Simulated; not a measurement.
**GaNi3: a trial structure relaxed**

Aim: relax a trial structure of GaNi3 and see where it ends.

Computed with an electronic-structure code (DFT PBE, scalar-relativistic, plane waves, PAW, unless a step's input says otherwise).

## 1. The structure to begin with

The structure is cubic, space group Pm-3m (No. 221). The conventional cell has a = 3.537 Å, b = 3.537 Å, c = 3.537 Å, α = 90.00°, β = 90.00°, γ = 90.00°. Ga (site symmetry m-3m) has 12 Ni at 2.50 Å in its first shell of neighbours. Around Ni (site symmetry 4/mmm) lie 4 Ga at 2.50 Å and 8 Ni at 2.50 Å.

As a file:

```cif
data_structure
_symmetry_space_group_name_H-M 'P 1'
_symmetry_Int_Tables_number 1
_cell_length_a 3.5365
_cell_length_b 3.5365
_cell_length_c 3.5365
_cell_angle_alpha 90.000
_cell_angle_beta 90.000
_cell_angle_gamma 90.000
_cell_volume 44.23
loop_
_atom_site_label
_atom_site_type_symbol
_atom_site_fract_x
_atom_site_fract_y
_atom_site_fract_z
_atom_site_occupancy
Ga1 Ga 0.00000 0.00000 0.00000 1
Ni1 Ni 0.50000 0.00000 0.50000 1
Ni2 Ni 0.00000 0.50000 0.50000 1
Ni3 Ni 0.50000 0.50000 0.00000 1
```

The start is a polymorph listed in a database, not an invented cell.

## 2. A first look at the guess

Contents of input.yaml:

```yaml
crystal:
  lattice:
    - [3.53653836, 0.0, 0.0]
    - [0.0, 3.53653836, 0.0]
    - [0.0, 0.0, 3.53653836]
  atoms:
    - { symbol: Ga, position: [0.0, 0.0, 0.0] }
    - { symbol: Ni, position: [0.5, 0.0, 0.5], spin: 2.0 }
    - { symbol: Ni, position: [0.0, 0.5, 0.5], spin: -2.0 }
    - { symbol: Ni, position: [0.5, 0.5, 0.0], spin: 2.0 }
basis:
  ecutwfc: 420
kpoints:
  mp_grid: { grid: [6, 6, 6] }
hamiltonian:
  xc: pbe
scf:
  occupations: { method: gaussian, width: 0.1 }
  lower_state_search: "off"
output:
  forces: true
  stress: true
  eigenvalues: true
  populations: true
magnetization:
  spin_polarized: true
```

On the command line:

```
$ dft run input.yaml --threads 1 --pin off --max-ram 2560MiB --backend cpu --events-out ev --progress --plain --runs-dir out
```

Log, cut to the lines that bear on the results:

```text
Warning: RAYON_NUM_THREADS=1 ignored (pool sized by the plan → 1); use --threads N
[...]
Pseudopotentials: kind: paw
Pseudopotential: Ga, paw, valence charge 13, recommended cutoff 420 eV (normal), Ga.paw
Pseudopotential: Ni, paw, valence charge 18, recommended cutoff 420 eV (normal), Ni.paw
Functional definition: PBE
[...]
Crystal: 4 atoms, lattice volume = 44.232 Å³
Basis set: ecut = 420 eV, 847 PW (Γ), exchange–correlation on 48×48×48 points (8 copies of the dense FFT grid, shifted against one another)
Bands: 44, of which v1, the nominal top of the filled ones, is band 34 counted from 1 (33 counted from 0)
Symmetry: 16 space group operations
Space group: P4/mmm (ITA 123), of the structure as read, at distance tolerance 3.5e-5 Å
[...]
Fermi energy:    17.785685 eV
[...]
--- Forces (eV/Å), atoms counted from 1 ---
  atom   1  Ga    -0.00000000     0.00000000     0.00000000
  atom   2  Ni     0.00000000    -0.00000000     0.00000000
  atom   3  Ni     0.00000000     0.00000000     0.00000000
  atom   4  Ni     0.00000000     0.00000000     0.00000000
[...]
--- Stress (GPa, compression-positive) ---
        8.052680      -0.000000       0.000000
       -0.000000       8.052457       0.000000
        0.000000       0.000000       8.052457
  P = ⅓ Tr σ = 8.0525 GPa (80.525 kbar)
--- Band table (eV; the first three rows and the last of 80) ---
[...]
--- Löwdin populations: 4 sites ---
  site symbol       q [e]    m [muB]
     0     Ga     13.8078    -0.0460
     1     Ni     17.5595     0.2700
     2     Ni     17.5596     0.2700
     3     Ni     17.5595     0.2700
  spilling = 0.007666 (of n_electrons = 67.000000)
```

Wall time 18 s (1 thread of Intel Xeon Platinum 8259CL at 2.50GHz (Skylake/Cascade Lake), shared host); peak memory 0.48 GiB.

By site:

```
atom  moment in the atom's sphere (μB)  Löwdin electrons
 Ga1                             -0.02             13.81
 Ni2                              0.27             17.56
 Ni3                              0.27             17.56
 Ni4                              0.27             17.56
```

The Löwdin counts miss 0.51 of the 67 electrons, which the atomic orbitals do not span, so they are no charges.

Read-out: pressure 8.1 GPa, largest force 0.00 eV/Å, gap on this mesh none (metal). A guess like this is first relaxed loosely on the coarse mesh.

## 3. Rough relaxation on the coarse mesh

Edit input.yaml of step 2 so:

```diff
@@ -26 +26,6 @@
   spin_polarized: true
+relax:
+  adjacent_minimum: "off"
+  f_tol: 0.04
+  max_steps: 70
+  cell: { stress_tol: 0.4 }
```

On the command line:

```
$ dft run input.yaml --threads 1 --pin off --max-ram 2560MiB --backend cpu --events-out ev --progress --plain --runs-dir out
```

Log:

```text
Warning: RAYON_NUM_THREADS=1 ignored (pool sized by the plan → 1); use --threads N
Engine: dft, x86_64-unknown-linux-gnu
[... 4 set-up lines as earlier in the session ...]
  parameter kappa = 0.804
  parameter beta = 0.06672455060314922
  exchange = pbe_x(kappa = kappa, mu = beta*pi^2/3)
  correlation = pbe_c(beta = beta)
Crystal: 4 atoms, lattice volume = 44.232 Å³
Basis set: ecut = 420 eV, 847 PW (Γ), exchange–correlation on 48×48×48 points (8 copies of the dense FFT grid, shifted against one another)
Bands: 44, of which v1, the nominal top of the filled ones, is band 34 counted from 1 (33 counted from 0)
[... 2 set-up lines as earlier in the session ...]
Magnetic group: BNS 123.339 (UNI 999), of the structure as read, at distance tolerance 3.5e-5 Å
k-points: 40 of 216
Non-local potential: Ga, projectors of the file, l = 0: 2, l = 1: 2, l = 2: 3, l = 3: 1
Non-local potential: Ni, projectors of the file, l = 0: 3, l = 1: 2, l = 2: 3, l = 3: 1
PAW form: soft (Blöchl's): semilocal exchange-correlation on the pseudo side does not see the compensation charge
PAW one-centre angular grid: Ga, 590 points (default); XC on 64 Gauss nodes
PAW one-centre angular grid: Ni, 590 points (default); XC on 64 Gauss nodes
Initial density: superposition of atomic densities (chi_scale 0.1, normalization cell)
Starting moments: Σ|m| = 6 μB on 3 of 4 sites
Initial wavefunctions: pseudopotential atomic-orbital guess
Functional: x = pbe(κ = 0.804, μ = 0.2195149727645171), c = pbe(β = 0.06672455060314922)
SCF iter   1: F=—  HF=-21302.426698 eV  |F-HF|=—  |Δ(HF+E_count)|=         —  Δρ=1.67e-1 (↑1.52e-1 ↓1.67e-1)  dr2=3.38e0  dr2_m=9.54e0  M=0.683 μB ∫|m|=2.079 μB  β_m=0.30  ethr=3.10e-3  ⟨swp⟩=5.3  Hψ=11768  notcnv=0  defer=75
preconditioner: auto → Kerker (q_TF=auto, 2.924 Å⁻¹)  [metal: Δε(μ)=0.003 eV  Ē_g=13.406 eV  σ=0.100 eV  W_gap=0.02  n_scr=18 (ndim 8)  ℏωp=36.6 eV  f_vac=0.000  D(μ)=4.15/eV (n_scr^D=56)]
spin=Collinear: Kerker preconditioning applied to the charge; magnetization (m = ρ↑ − ρ↓) channel mixes plain (no charge-response kernel on spin).
SCF iter   2: F=—  HF=-21302.036228 eV  |F-HF|=—  |Δ(HF+E_count)|=   3.90e-1  Δρ=1.55e-1 (↑1.41e-1 ↓1.55e-1)  dr2=7.06e-1  dr2_m=8.76e0  M=0.663 μB ∫|m|=2.291 μB  β_m=0.30  ethr=3.10e-3  ⟨swp⟩=3.1  Hψ=6290  notcnv=0  defer=331
Mixer restart at iter 2: flushing history
spin-set hold released at iteration 2 (the charge has settled, or the pull on large starting moments outlasts its swing): the magnetisation degrees of freedom join the quasi-Newton model from the next iteration; the mixer history was flushed
SCF iter   3: F=—  HF=-21302.492752 eV  |F-HF|=—  |Δ(HF+E_count)|=   4.57e-1  Δρ=1.27e-1 (↑1.27e-1 ↓1.13e-1)  dr2=7.19e-1  dr2_m=5.75e0  M=0.733 μB ∫|m|=1.945 μB  β_m=0.61  ethr=1.05e-3  ⟨swp⟩=2.1  Hψ=3831  notcnv=0  defer=331
SCF iter   4: F=—  HF=-21307.835560 eV  |F-HF|=—  |Δ(HF+E_count)|=    5.34e0  Δρ=2.60e-1 (↑2.42e-1 ↓2.60e-1)  dr2=8.39e1  dr2_m=1.29e0  M=-0.343 μB ∫|m|=0.740 μB  β_m=0.30  ethr=1.05e-3  ⟨swp⟩=4.1  Hψ=7828  notcnv=0  defer=327  recentre
SCF iter   5: F=—  HF=-21303.239085 eV  |F-HF|=—  |Δ(HF+E_count)|=    4.60e0  Δρ=3.94e-2 (↑3.94e-2 ↓2.66e-2)  dr2=1.34e-1  dr2_m=4.09e-1  M=0.644 μB ∫|m|=0.879 μB  β_m=0.38  ethr=1.05e-3  ⟨swp⟩=3.7  Hψ=8065  notcnv=0  defer=306
SCF iter   6: F=—  HF=-21303.277872 eV  |F-HF|=—  |Δ(HF+E_count)|=   3.88e-2  Δρ=9.45e-3 (↑7.18e-3 ↓9.45e-3)  dr2=8.13e-3  dr2_m=2.61e-2  M=0.597 μB ∫|m|=0.739 μB  β_m=0.51  ethr=2.00e-4  ⟨swp⟩=2.1  Hψ=5802  notcnv=0  defer=311
SCF iter   7: F=—  HF=-21303.289196 eV  |F-HF|=—  |Δ(HF+E_count)|=   1.13e-2  Δρ=8.25e-3 (↑3.47e-3 ↓8.25e-3)  dr2=1.84e-2  dr2_m=9.11e-3  M=0.642 μB ∫|m|=0.777 μB  β_m=0.73  ethr=1.21e-5  ⟨swp⟩=2.0  Hψ=5813  notcnv=0  defer=311
SCF iter   8: F=—  HF=-21303.290002 eV  |F-HF|=—  |Δ(HF+E_count)|=   8.06e-4  Δρ=3.56e-3 (↑3.56e-3 ↓2.01e-3)  dr2=8.54e-4  dr2_m=2.84e-3  M=0.694 μB ∫|m|=0.833 μB  β_m=0.82  ethr=1.21e-5  ⟨swp⟩=2.0  Hψ=5435  notcnv=0  defer=311
SCF iter   9: F=—  HF=-21303.291197 eV  |F-HF|=—  |Δ(HF+E_count)|=   1.20e-3  Δρ=3.23e-3 (↑3.23e-3 ↓1.22e-3)  dr2=3.96e-3  dr2_m=9.52e-4  M=0.712 μB ∫|m|=0.863 μB  β_m=0.91  ethr=1.27e-6  ⟨swp⟩=2.0  Hψ=4945  notcnv=0  defer=311
SCF iter  10: F=—  HF=-21303.291480 eV  |F-HF|=—  |Δ(HF+E_count)|=   2.82e-4  Δρ=1.50e-3 (↑1.50e-3 ↓7.24e-4)  dr2=6.44e-4  dr2_m=3.73e-4  M=0.727 μB ∫|m|=0.892 μB  β_m=0.77  ethr=1.27e-6  ⟨swp⟩=2.0  Hψ=4963  notcnv=0  defer=311
SCF iter  11: F=—  HF=-21303.291190 eV  |F-HF|=—  |Δ(HF+E_count)|=   2.90e-4  Δρ=5.36e-4 (↑5.36e-4 ↓4.42e-4)  dr2=2.87e-5  dr2_m=8.70e-5  M=0.735 μB ∫|m|=0.906 μB  β_m=0.88  ethr=9.62e-7  ⟨swp⟩=2.0  Hψ=4320  notcnv=0  defer=311
SCF iter  12: F=—  HF=-21303.291229 eV  |F-HF|=—  |Δ(HF+E_count)|=   3.98e-5  Δρ=3.02e-4 (↑2.91e-4 ↓3.02e-4)  dr2=1.11e-4  dr2_m=3.24e-6  M=0.740 μB ∫|m|=0.916 μB  β_m=0.94  ethr=4.29e-8  ⟨swp⟩=2.0  Hψ=5069  notcnv=0  defer=311
SCF iter  13: F=—  HF=-21303.291226 eV  |F-HF|=—  |Δ(HF+E_count)|=   3.22e-6  Δρ=2.02e-4 (↑1.03e-4 ↓2.02e-4)  dr2=2.85e-5  dr2_m=1.58e-6  M=0.738 μB ∫|m|=0.914 μB  β_m=0.79  ethr=4.29e-8  ⟨swp⟩=2.1  Hψ=4512  notcnv=0  defer=311
SCF iter  14: F=—  HF=-21303.291224 eV  |F-HF|=—  |Δ(HF+E_count)|=   1.98e-6  Δρ=5.59e-5 (↑3.46e-5 ↓5.59e-5)  dr2=2.16e-6  dr2_m=2.49e-7  M=0.739 μB ∫|m|=0.915 μB  β_m=0.89  ethr=4.25e-8  ⟨swp⟩=1.1  Hψ=3213  notcnv=0  defer=311
SCF iter  15: F=—  HF=-21303.291224 eV  |F-HF|=—  |Δ(HF+E_count)|=   1.18e-7  Δρ=8.49e-6 (↑7.07e-6 ↓8.49e-6)  dr2=1.07e-7  dr2_m=1.42e-9  M=0.739 μB ∫|m|=0.916 μB  β_m=0.95  ethr=3.23e-9  ⟨swp⟩=1.4  Hψ=3265  notcnv=0  defer=311
SCF iter  16: F=-21303.291224 eV  HF=-21303.291224 eV  |F-HF|=8.39e-8  |Δ(HF+E_count)|=   1.61e-8  Δρ=8.45e-6 (↑7.45e-6 ↓8.45e-6)  dr2=8.30e-8  dr2_m=3.80e-10  M=0.739 μB ∫|m|=0.915 μB  ethr=1.49e-10  ⟨swp⟩=9.4  Hψ=15705  notcnv=0
SCF 1 converged in 16 iterations: F = -21303.291224 eV  dr2 = 8.30e-8
relax step   1: F+E_penalty+E_count = -21303.29122392 eV  Δ(F+E_penalty+E_count) = +0.000e0 eV  max|allowed force component| = 7.297e-30 eV/Å  Δτ_max = 0.0000 Å  P = +8.053 GPa  Ω = 44.232 Å³  (16 SCF iters, dr2 threshold 1.00e-7 eV, accepted)
[... 19 lines left out ...]
relax step   2: F+E_penalty+E_count = -21303.32560327 eV  Δ(F+E_penalty+E_count) = -3.438e-2 eV  max|allowed force component| = 2.840e-29 eV/Å  Δτ_max = 0.0000 Å  P = +3.566 GPa  Ω = 45.201 Å³  energy of the carried Pulay correction = -4.753e-4 eV  (9 SCF iters, dr2 threshold 4.00e-7 eV, accepted)
[... 15 lines left out ...]
relax step   3: F+E_penalty+E_count = -21303.33461042 eV  Δ(F+E_penalty+E_count) = -9.007e-3 eV  max|allowed force component| = 3.629e-29 eV/Å  Δτ_max = 0.0000 Å  P = +0.247 GPa  Ω = 46.002 Å³  energy of the carried Pulay correction = -8.604e-4 eV  (9 SCF iters, dr2 threshold 4.00e-7 eV, accepted)
[... 15 lines left out ...]
relax step   4: F+E_penalty+E_count = -21303.33534173 eV  Δ(F+E_penalty+E_count) = -7.313e-4 eV  max|allowed force component| = 1.923e-29 eV/Å  Δτ_max = 0.0000 Å  P = +0.229 GPa  Ω = 46.002 Å³  stress off target by 2.29e-1 GPa  SCF on the basis re-selected at this cell (its energy is not comparable with the rows above)  (9 SCF iters)
basis re-selected at this cell: Δ(F+E_penalty+E_count) = -7.313e-4 eV, ΔP = -0.018 GPa vs the last step (what re-selecting the basis moved, of the pressure what is left beyond the Pulay correction that the steps carried, after the strain that the cell walked since its last selection, with what the two solves' SCF thresholds leave and, on support functions, any second-order correction that the steps lacked; it is no measure of the basis error at this ecutwfc). This SCF's stress stands 2.29e-1 GPa from its target on what of the cell is left free (relax.cell.stress_tol is 4.00e-1 GPa) and its largest allowed force component is 1.92e-29 eV/Å (relax.f_tol is 4.00e-2 eV/Å): within both
SCF converged after 9 iterations
Magnetization: 0.7586 μB (33.8793 up, 33.1207 down)
Absolute magnetization: 0.9538 μB (∫|ρ↑−ρ↓|, with the PAW one-centre terms)
Spin contamination: 0.0099 ħ² per cell (⟨S²⟩ above its minimum at these occupations)
Per-site moments (μB) at R_I (Å): [(-0.016757445807198658, 1.0451213843804683), (0.28126603792321, 1.0451213843804683), (0.2812669661402992, 1.0451213843804683), (0.28126603792320903, 1.0451213843804683)]
Free energy (F): -21303.335342 eV
Harris-Foulkes:  -21303.335342 eV  (|F-HF|=2.80e-10)
Internal energy: -21303.320009 eV  (E = F + TS)
E sigma→0 (E₀):  -21303.327675 eV
Entropy (-TS):   -0.015333 eV (-3.833 meV/atom)
Fermi energy:    16.934870 eV
--- Per-component energies (eV) ---
  E_band       = -844.847230
  E_kinetic    = 967.680103
  E_local      = -12186.973617  (includes V_loc(G=0)·N_el)
  E_nonlocal   = 2336.968042
  E_hartree    = 5211.576552
  E_xc         = -324.669231
  E_vxc        = -387.721865  (∫ρ·V_xc dr)
  E_paw        = -6883.922934  (= ΣΔE_a)
  E_vpaw       = -1997.952830  (= ΣTr[D̂ρ^β])
  E_aug_tail   = 0.001394  (compensation charges beyond the density's cutoff)
  E_ewald      = -10423.980318
  E_smearing   = -0.015333  (= −TS)
  E_closure    = 0.000000  (closes the sum)
  Σ components = -21303.335342   (vs F -21303.335342, Δ=0.00e0)
--- Forces (eV/Å), atoms counted from 1 ---
  atom   1  Ga    -0.00000000     0.00000000    -0.00000000
  atom   2  Ni    -0.00000000     0.00000000     0.00000000
  atom   3  Ni    -0.00000000     0.00000000     0.00000000
  atom   4  Ni     0.00000000    -0.00000000     0.00000000
  max |Σ_I F_I| component: 2.64e-29 eV/Å
--- Stress (GPa, compression-positive) ---
        0.228675       0.000000       0.000000
        0.000000       0.228792       0.000000
        0.000000       0.000000       0.228792
  P = ⅓ Tr σ = 0.2288 GPa (2.288 kbar)
--- Band table (eV; the first three rows and the last of 80) ---
  k-point 0 ↑: bands = ["-86.1663", "-86.1398", "-86.1398", "-46.6143", "-46.6143", "-46.6143", "-46.5393", "-46.5393", "-46.5393", "-46.4920", "-46.4920", "-46.4920", "2.4533", "2.4533", "2.5131", "2.5131", "2.5131", "6.3359", "12.5521", "13.6724", "13.6724", "13.7945", "13.7945", "13.7945", "15.6812", "15.6812", "15.6812", "16.3901", "16.3901", "16.6708", "16.8227", "16.8227", "16.8227", "17.4691", "17.4691", "17.4691", "22.5887", "24.1826", "24.1826", "28.6274", "28.6274", "28.6274", "30.5574", "30.5574"]
[... 3 lines left out ...]
--- Relaxed structure (3 steps of the walk, 3 accepted, 1 SCFs on fresh bases) ---
  F+E_penalty+E_count = -21303.33534173 eV   max|allowed force component| = 1.923e-29 eV/Å   (the final SCF, on the basis selected at the relaxed cell)
  cell:  # Å, volume = 46.0017 Å³
    - [3.5830941803464134, -1.4444474582904269e-33, 0.0]
    - [-1.4444474582904269e-33, 3.5830905117987943, 9.62964972193618e-35]
    - [0.0, 9.62964972193618e-35, 3.5830905117987943]
  atoms:
    - { symbol: Ga, position: [0.0, 0.0, 0.0] }
    - { symbol: Ni, position: [0.5, 5.345529420184391e-51, 0.5] }
    - { symbol: Ni, position: [-5.41709236680115e-69, 0.5, 0.5] }
    - { symbol: Ni, position: [0.5, 0.5, -2.6727647100921956e-51] }
--- Löwdin populations: 4 sites ---
  site symbol       q [e]    m [muB]
     0     Ga     13.8112    -0.0503
     1     Ni     17.5577     0.2790
     2     Ni     17.5577     0.2790
     3     Ni     17.5577     0.2790
  spilling = 0.007696 (of n_electrons = 67.000000)
```

Run time: 77 s. Hardware: 1 thread of Intel Xeon Platinum 8259CL at 2.50GHz (Skylake/Cascade Lake), shared host; peak memory 0.5 GiB.

Relaxation path:

```
step  E - E(step 1) (eV/cell)  largest force component (eV/Å)  pressure (GPa)  volume (Å³)
   1                   0.0000                          0.0000            8.05        44.23
   2                  -0.0344                          0.0000            3.57        45.20
   3                  -0.0434                          0.0000            0.25        46.00
   4                  -0.0441                          0.0000            0.23        46.00
```

Step 1 is the start. Step 4 repeats the geometry before it on a plane-wave basis chosen anew for that cell, so its energy need not be comparable with the rows above.

|  | before | after | change |
| --- | --- | --- | --- |
| a (Å) | 3.537 | 3.583 | +1.3 % |
| b (Å) | 3.537 | 3.583 | +1.3 % |
| c (Å) | 3.537 | 3.583 | +1.3 % |
| volume (Å³/atom) | 11.06 | 11.50 | +4.0 % |
| shortest distance (Å) | 2.501 | 2.534 | +1.3 % |
| space group (0.01 Å) | Pm-3m | Pm-3m | same |

Site by site:

```
atom  moment in the atom's sphere (μB)  Löwdin electrons
 Ga1                             -0.02             13.81
 Ni2                              0.28             17.56
 Ni3                              0.28             17.56
 Ni4                              0.28             17.56
```

The Löwdin counts miss 0.52 of the 67 electrons, which the atomic orbitals do not span, so they are no charges.

(Part 1 of 3 ends here.)
